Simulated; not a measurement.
# GaSi2H7: single points with varied inputs

How do the results and run time of GaSi2H7 respond when the settings are drawn wide?

Program: an electronic-structure code, Gaussian basis. Level of theory: the settings change from run to run. These are calculated values, not measurements.

## (1) The relaxed structure

The geometry comes from an earlier relaxation with PBE0-D4 in a triple-zeta def2 set; it is a stationary point, not always the lowest conformer.

SMILES `[SiH3][SiH2][GaH2]`, 10 atoms, charge 0, spin multiplicity 1.

Atoms are counted from 1 here; the program's logs count them from 0.

Bond lengths: Si1–Si2 2.342 Å, Si1–H4 1.488 Å, Si1–H5 1.489 Å, Si1–H6 1.489 Å, Si2–Ga3 2.406 Å, Si2–H7 1.491 Å, Si2–H8 1.491 Å, Ga3–H9 1.572 Å, Ga3–H10 1.572 Å. Angles: Si2–Si1–H4 111.7°, Si2–Si1–H5 109.9°, Si2–Si1–H6 109.9°, H4–Si1–H5 108.6°, H4–Si1–H6 108.6°, H5–Si1–H6 108.1°, Si1–Si2–Ga3 109.0°, Si1–Si2–H7 107.9°, Si1–Si2–H8 107.8°, Ga3–Si2–H7 112.0°, Ga3–Si2–H8 111.9°, H7–Si2–H8 108.0°, Si2–Ga3–H9 120.7°, Si2–Ga3–H10 120.5°, H9–Ga3–H10 118.8°.

## (2) SVWN5/def2-TZVPP

Set apart from the defaults: density fitting with cc-pVTZ-jkfit.

File in.yaml:

```yaml
crystal:
  periodic: [false, false, false]
  atoms:
    - {symbol: Si, position_ang: [-1.380025, 0.754116, -0.795511]}
    - {symbol: Si, position_ang: [0.045181, -0.986391, -0.143776]}
    - {symbol: Ga, position_ang: [1.816555, -0.082757, 1.209947]}
    - {symbol: H, position_ang: [-2.498699, 0.260643, -1.643067]}
    - {symbol: H, position_ang: [-0.615587, 1.773367, -1.565373]}
    - {symbol: H, position_ang: [-1.953511, 1.417645, 0.407345]}
    - {symbol: H, position_ang: [-0.768262, -1.992373, 0.597596]}
    - {symbol: H, position_ang: [0.566907, -1.637063, -1.379952]}
    - {symbol: H, position_ang: [1.654938, 0.031831, 2.769502]}
    - {symbol: H, position_ang: [3.132503, 0.460981, 0.543290]}
basis:
  gaussian: {orbitals: def2-TZVPP, fitting: {mean_field: cc-pVTZ-jkfit}}
hamiltonian: {xc: {name: SVWN5}}
output: {forces: true}
```

On the command line:

```console
$ dft run in.yaml --threads 2 --pin off --events-out ev --progress --plain --max-ram 4352MiB
```

The log of the run, cut to the lines that bear on the results:

```text
Functional definition: SVWN5
  name "SVWN5"
  cite "Dirac, Proc. Camb. Phil. Soc. 26, 376 (1930) doi:10.1017/S0305004100016108"
  cite "Slater, Phys. Rev. 81, 385 (1951) doi:10.1103/PhysRev.81.385"
  cite "Vosko, Wilk & Nusair, Can. J. Phys. 58, 1200 (1980) doi:10.1139/p80-159"
[...]
659 factors; integrals over basis functions are off by at most 9.9e-1 eV
[...]
mean field -68100.31336103 eV, -2502.6403559674 hartree, gradient 3.5e-5 eV, S^2 0.000000; 0 other end points of the search recorded, 0 dependent functions left out
[...]
reference -68100.31340989 eV, -2502.6403577632 hartree; 33, 33 occupied and 197, 197 virtual orbitals, 659 factors
Total energy: -68100.31340989 eV, -2502.6403577632 hartree
Atom 0 at    -1.380025     0.754116    -0.795511 Å, force     0.210592    -0.213292     0.104362 eV/Å
Atom 1 at     0.045181    -0.986391    -0.143776 Å, force     0.158216     0.368339     0.172154 eV/Å
Atom 2 at     1.816555    -0.082757     1.209947 Å, force    -0.171692    -0.068166    -0.128520 eV/Å
Atom 3 at    -2.498699     0.260643    -1.643067 Å, force    -0.101772    -0.057158    -0.079116 eV/Å
Atom 4 at    -0.615587     1.773367    -1.565373 Å, force     0.066759     0.085213    -0.068172 eV/Å
Atom 5 at    -1.953511     1.417645     0.407345 Å, force    -0.049805     0.053781     0.104331 eV/Å
Atom 6 at    -0.768262    -1.992373     0.597596 Å, force    -0.079734    -0.080639     0.065773 eV/Å
Atom 7 at     0.566907    -1.637063    -1.379952 Å, force     0.041914    -0.047639    -0.114252 eV/Å
Atom 8 at     1.654938     0.031831     2.769502 Å, force     0.000106    -0.009029    -0.084625 eV/Å
Atom 9 at     3.132503     0.460981     0.543290 Å, force    -0.074584    -0.031409     0.028065 eV/Å
Dipole moment:     0.010356    -0.031902     0.001508 e Å
```

Run time: 1.9 s. Hardware: 2 threads of Arm Neoverse V2, shared host.

Largest force 0.436 eV/Å, dipole 0.16 D.

## (3) LC-wPBE/def2-TZVP

Options: density fitting with def2-universal-jkfit, a point charge of 2.00 e beside it.

in.yaml, as its differences from that of step 2:

```diff
@@ -14,4 +14,4 @@
 basis:
-  gaussian: {orbitals: def2-TZVPP, fitting: {mean_field: cc-pVTZ-jkfit}}
-hamiltonian: {xc: {name: SVWN5}}
+  gaussian: {orbitals: def2-TZVP, fitting: {mean_field: def2-universal-jkfit}, point_charges: [{charge: 2.00, position_ang: [7.425, 0.302, -0.122]}]}
+hamiltonian: {xc: {name: LC-wPBE}}
 output: {forces: true}
```

Same command.

The log of the run, cut to the lines that bear on the results:

```text
Functional definition: LC-wPBE
  name "LC-wPBE"
  cite "Vydrov & Scuseria, J. Chem. Phys. 125, 234109 (2006) doi:10.1063/1.2409292"
  cite "Heyd & Scuseria, J. Chem. Phys. 120, 7274 (2004) doi:10.1063/1.1668634"
  cite "Ernzerhof & Perdew, J. Chem. Phys. 109, 3313 (1998) doi:10.1063/1.476928"
  cite "Perdew, Burke & Ernzerhof, Phys. Rev. Lett. 77, 3865 (1996) doi:10.1103/PhysRevLett.77.3865"
  parent pbe
[...]
648 factors; integrals over basis functions are off by at most 6.6e-1 eV
648 factors; integrals over basis functions are off by at most 5.9e-5 eV
[...]
mean field -68235.85497102 eV, -2507.6214182613 hartree, gradient 3.9e-5 eV, S^2 0.000000; 0 other end points of the search recorded, 0 dependent functions left out
[...]
reference -68235.85497103 eV, -2507.6214182616 hartree; 33, 33 occupied and 131, 131 virtual orbitals, 648 factors
Total energy: -68235.85497103 eV, -2507.6214182616 hartree
Atom 0 at    -1.380025     0.754116    -0.795511 Å, force    -0.236504     0.227171    -0.024217 eV/Å
Atom 1 at     0.045181    -0.986391    -0.143776 Å, force    -0.110853     0.012882    -0.130093 eV/Å
Atom 2 at     1.816555    -0.082757     1.209947 Å, force    -0.905770    -0.275163     0.231738 eV/Å
Atom 3 at    -2.498699     0.260643    -1.643067 Å, force     0.193699    -0.056330     0.094260 eV/Å
Atom 4 at    -0.615587     1.773367    -1.565373 Å, force     0.026954    -0.090834     0.058150 eV/Å
Atom 5 at    -1.953511     1.417645     0.407345 Å, force     0.117545    -0.087156    -0.065756 eV/Å
Atom 6 at    -0.768262    -1.992373     0.597596 Å, force     0.223682     0.110664     0.029596 eV/Å
Atom 7 at     0.566907    -1.637063    -1.379952 Å, force     0.076784     0.050294     0.114755 eV/Å
Atom 8 at     1.654938     0.031831     2.769502 Å, force     0.285741     0.061378    -0.283857 eV/Å
Atom 9 at     3.132503     0.460981     0.543290 Å, force     0.558195     0.012177    -0.058287 eV/Å
Dipole moment:    -0.618004    -0.100339    -0.000891 e Å
```

Run time: 3.3 s. Hardware: 2 threads of Arm Neoverse V2, shared host; peak memory 0.32 GiB.

Largest force 0.975 eV/Å, dipole 3.01 D.

## (4) CAM-B3LYP/6-31G*

Set apart from the defaults: D3(BJ) with three-body dispersion, high accuracy.

in.yaml, as its differences from that of step 3:

```diff
@@ -14,4 +14,5 @@
 basis:
-  gaussian: {orbitals: def2-TZVP, fitting: {mean_field: def2-universal-jkfit}, point_charges: [{charge: 2.00, position_ang: [7.425, 0.302, -0.122]}]}
-hamiltonian: {xc: {name: LC-wPBE}}
+  gaussian: {orbitals: "6-31G*"}
+hamiltonian: {xc: {name: CAM-B3LYP}, dispersion: d3bjatm}
+accuracy: high
 output: {forces: true}
```

Same command.

The log of the run, cut to the lines that bear on the results:

```text
Functional definition: CAM-B3LYP
  name "CAM-B3LYP"
  cite "Yanai, Tew & Handy, Chem. Phys. Lett. 393, 51 (2004) doi:10.1016/j.cplett.2004.06.011"
  cite "Iikura, Tsuneda, Yanai & Hirao, J. Chem. Phys. 115, 3540 (2001) doi:10.1063/1.1383587"
  cite "Becke, Phys. Rev. A 38, 3098 (1988) doi:10.1103/PhysRevA.38.3098"
  cite "Lee, Yang & Parr, Phys. Rev. B 37, 785 (1988) doi:10.1103/PhysRevB.37.785"
  cite "Vosko, Wilk & Nusair, Can. J. Phys. 58, 1200 (1980) doi:10.1139/p80-159"
[...]
  # Exact exchange under (alpha + beta erf(omega r))/r, Becke's under what is left of 1/r.
[...]
1843 factors; integrals over basis functions are off by at most 7.3e-9 eV
489 factors; integrals over basis functions are off by at most 2.2e-9 eV
[...]
Atom 0 at    -1.380025     0.754116    -0.795511 Å, force     0.004004    -0.005849     0.001919 eV/Å
Atom 1 at     0.045181    -0.986391    -0.143776 Å, force    -0.010249     0.005225    -0.007799 eV/Å
Atom 2 at     1.816555    -0.082757     1.209947 Å, force    -0.013942    -0.022824    -0.013684 eV/Å
Atom 3 at    -2.498699     0.260643    -1.643067 Å, force     0.028321     0.029391     0.024679 eV/Å
Atom 4 at    -0.615587     1.773367    -1.565373 Å, force    -0.039979    -0.015736     0.020752 eV/Å
Atom 5 at    -1.953511     1.417645     0.407345 Å, force     0.006518    -0.003641    -0.047039 eV/Å
Atom 6 at    -0.768262    -1.992373     0.597596 Å, force     0.043233     0.015641    -0.027089 eV/Å
Atom 7 at     0.566907    -1.637063    -1.379952 Å, force    -0.010865     0.001415     0.052835 eV/Å
Atom 8 at     1.654938     0.031831     2.769502 Å, force     0.009787     0.002324    -0.022260 eV/Å
Atom 9 at     3.132503     0.460981     0.543290 Å, force    -0.016828    -0.005946     0.017686 eV/Å
Dipole moment:     0.019702    -0.042012     0.006201 e Å
```

Run time: 8.5 s. Hardware: 2 threads of Arm Neoverse V2, shared host; peak memory 0.35 GiB.

Largest force 0.054 eV/Å, dipole 0.22 D.

## (5) PBEsol/6-31G

Set apart from the defaults: high accuracy.

in.yaml, as its differences from that of step 4:

```diff
@@ -14,4 +14,4 @@
 basis:
-  gaussian: {orbitals: "6-31G*"}
-hamiltonian: {xc: {name: CAM-B3LYP}, dispersion: d3bjatm}
+  gaussian: {orbitals: 6-31G}
+hamiltonian: {xc: {name: PBEsol}}
 accuracy: high
```

Launched as before.

The log of the run, cut to the lines that bear on the results:

```text
Functional definition: PBEsol
  name "PBEsol"
  cite "Perdew et al., Phys. Rev. Lett. 100, 136406 (2008) doi:10.1103/PhysRevLett.100.136406"
  cite "Perdew, Burke & Ernzerhof, Phys. Rev. Lett. 77, 3865 (1996) doi:10.1103/PhysRevLett.77.3865"
  parent pbesol
[...]
1514 factors; integrals over basis functions are off by at most 8.5e-9 eV
[...]
mean field -68148.67732670 eV, -2504.4176989235 hartree, gradient 3.5e-8 eV, S^2 0.000000; 0 other end points of the search recorded, 0 dependent functions left out
[...]
reference -68148.67733221 eV, -2504.4176991260 hartree; 33, 33 occupied and 36, 36 virtual orbitals, 1514 factors
Total energy: -68148.67733221 eV, -2504.4176991260 hartree
Atom 0 at    -1.380025     0.754116    -0.795511 Å, force     0.187312    -0.220496     0.087204 eV/Å
Atom 1 at     0.045181    -0.986391    -0.143776 Å, force     0.302432     0.412248     0.277258 eV/Å
Atom 2 at     1.816555    -0.082757     1.209947 Å, force    -0.024119    -0.023847    -0.020783 eV/Å
Atom 3 at    -2.498699     0.260643    -1.643067 Å, force    -0.384119    -0.160138    -0.289052 eV/Å
Atom 4 at    -0.615587     1.773367    -1.565373 Å, force     0.234959     0.355312    -0.262130 eV/Å
Atom 5 at    -1.953511     1.417645     0.407345 Å, force    -0.205860     0.237655     0.388656 eV/Å
Atom 6 at    -0.768262    -1.992373     0.597596 Å, force    -0.264340    -0.353592     0.239041 eV/Å
Atom 7 at     0.566907    -1.637063    -1.379952 Å, force     0.171729    -0.237573    -0.407127 eV/Å
Atom 8 at     1.654938     0.031831     2.769502 Å, force    -0.021838    -0.008472     0.012829 eV/Å
Atom 9 at     3.132503     0.460981     0.543290 Å, force     0.003845    -0.001097    -0.025896 eV/Å
Dipole moment:     0.003704    -0.017430    -0.000512 e Å
```

Wall time 5.5 s (2 threads of Arm Neoverse V2, shared host).

Largest force 0.582 eV/Å, dipole 0.09 D.

## (6) MP2/aug-cc-pVTZ

This run has density fitting with cc-pVTZ-jkfit.

in.yaml, as its differences from that of step 5:

```diff
@@ -14,5 +14,5 @@
 basis:
-  gaussian: {orbitals: 6-31G}
-hamiltonian: {xc: {name: PBEsol}}
-accuracy: high
+  gaussian: {orbitals: aug-cc-pVTZ, fitting: {mean_field: cc-pVTZ-jkfit}}
+hamiltonian: {xc: {name: HF}}
+correlation: {method: mp2}
 output: {forces: true}
```

The command is unchanged.

The log of the run, cut to the lines that bear on the results:

```text
Functional definition: HF
  name "HF"
  cite "Fock, Z. Phys. 61, 126 (1930) doi:10.1007/BF01340294"
  parent pbe
[...]
659 factors; integrals over basis functions are off by at most 7.4e-1 eV
[...]
mean field -68170.80115704 eV, -2505.2307346927 hartree, gradient 1.2e-6 eV, S^2 0.000000; 0 other end points of the search recorded, 0 dependent functions left out
19 core orbitals not correlated: weight in the atoms' cores, before any rotation towards them, 1.000 or more for the frozen orbitals, at most 0.000 for the correlated occupied ones
reference -68170.80115704 eV, -2505.2307346927 hartree; 14, 14 occupied and 287, 287 virtual orbitals, 659 factors
second order -11.83209353 eV of doubles, -0.00000000 eV of singles
[...]
Total energy: -68182.63325057 eV, -2505.6655561099 hartree
Atom 0 at    -1.380025     0.754116    -0.795511 Å, force    -0.147934     0.156609    -0.071676 eV/Å
Atom 1 at     0.045181    -0.986391    -0.143776 Å, force     0.091341    -0.170914     0.029724 eV/Å
Atom 2 at     1.816555    -0.082757     1.209947 Å, force     0.131020     0.081210     0.101856 eV/Å
Atom 3 at    -2.498699     0.260643    -1.643067 Å, force     0.089888     0.043442     0.069011 eV/Å
Atom 4 at    -0.615587     1.773367    -1.565373 Å, force    -0.051646    -0.076435     0.063904 eV/Å
Atom 5 at    -1.953511     1.417645     0.407345 Å, force     0.051228    -0.049424    -0.087128 eV/Å
Atom 6 at    -0.768262    -1.992373     0.597596 Å, force     0.064800     0.075342    -0.048818 eV/Å
Atom 7 at     0.566907    -1.637063    -1.379952 Å, force    -0.031691     0.049757     0.094086 eV/Å
Atom 8 at     1.654938     0.031831     2.769502 Å, force     0.046964    -0.012176    -0.294672 eV/Å
Atom 9 at     3.132503     0.460981     0.543290 Å, force    -0.243971    -0.097410     0.143713 eV/Å
Dipole moment:     0.029361    -0.043683     0.012429 e Å
```

Run time: 14 s. Hardware: 2 threads of Arm Neoverse V2, shared host; peak memory 0.63 GiB.

Largest force 0.299 eV/Å, dipole 0.26 D.

(Continued in part 2 of 2.)
